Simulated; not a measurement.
# HfS3: the cost of one run

Method: DFT PBE+D3(BJ), scalar-relativistic, plane waves, PAW.

4 further runs of the same task are left out: 4 set aside as unsound or not needed. Runs told in other sessions of the task aren't counted.

## Step 1: Starting point

The structure is orthorhombic, space group Pmmn (No. 59). The conventional cell has a = 3.581 Å, b = 5.070 Å, c = 37.798 Å, α = 90.00°, β = 90.00°, γ = 90.00°. S (site symmetry m) is surrounded by 1 S at 2.10 Å and 2 Hf at 2.59 Å. Hf (site symmetry mm2) has 8 S at 2.58 to 2.69 Å in its first shell of neighbours. S (site symmetry mm2) is surrounded by 4 Hf at 2.58 to 2.69 Å.

Structure file:

```
CELL_PARAMETERS angstrom
3.58126 0.00000 0.00000
0.00000 5.06957 0.00000
0.00000 0.00000 37.79791
ATOMIC_POSITIONS crystal
S 0.25000 0.63037 0.42228
S 0.25000 0.21636 0.42228
Hf 0.75000 0.42337 0.46345
S 0.75000 0.92337 0.48728
S 0.25000 0.42338 0.51272
Hf 0.25000 0.92338 0.53655
S 0.75000 0.13039 0.57772
S 0.75000 0.71638 0.57772
```

This is the layer as relaxed in an earlier run (-36866.8414 eV a cell), gap on the mesh 1.06 eV, ionisation potential 5.91 eV, electron affinity 4.84 eV.

## Step 2: The same atoms with PBE+D3(BJ) with spin-orbit coupling

The sheet is isolated along c: the input cuts the Coulomb interaction between periodic copies.

input.yaml

```yaml
crystal:
  lattice:
    - [3.5812588009, 0.0, 0.0]
    - [0.0, 5.069570649, 0.0]
    - [0.0, 0.0, 37.797912402]
  atoms:
    - { symbol: S, position: [0.25, 0.6303663216, 0.4222768146] }
    - { symbol: S, position: [0.25, 0.2163563286, 0.4222790699] }
    - { symbol: Hf, position: [0.75, 0.4233694067, 0.46344996] }
    - { symbol: S, position: [0.75, 0.9233728531, 0.4872849672] }
    - { symbol: S, position: [0.25, 0.4233762103, 0.5127150328] }
    - { symbol: Hf, position: [0.25, 0.9233796567, 0.53655004] }
    - { symbol: S, position: [0.75, 0.1303927348, 0.5777209301] }
    - { symbol: S, position: [0.75, 0.7163827418, 0.5777231854] }
  periodic: [true, true, false]
basis:
  ecutwfc: 420
kpoints:
  mp_grid: { grid: [8, 6, 1] }
  band_path:
    path:
      - [0, 0, 0]
      - [0.5, 0, 0]
      - [0.5, 0.5, 0]
      - [0, 0.5, 0]
      - [0, 0, 0]
      - [0.5, 0.5, 0]
    npoints: 16
hamiltonian:
  xc: pbe
  dispersion: d3bj
scf:
  occupations: { method: gaussian, width: 0.02 }
output:
  forces: true
  stress: true
  eigenvalues: true
  populations: true
  write_density: true
  write_potential: true
  elf: true
  volumetric_format: npy
magnetization:
  noncollinear: true
  spin_orbit: true
```

The run is started by

```bash
$ dft run input.yaml --threads 2 --pin off --max-ram 5120MiB --backend cpu --events-out ev --progress --plain --runs-dir out
```

What time and memory should one allow on 2 threads of Intel Xeon Platinum 8488C (Sapphire Rapids), shared host?

About 14 min, with a peak of 3.9 GiB.
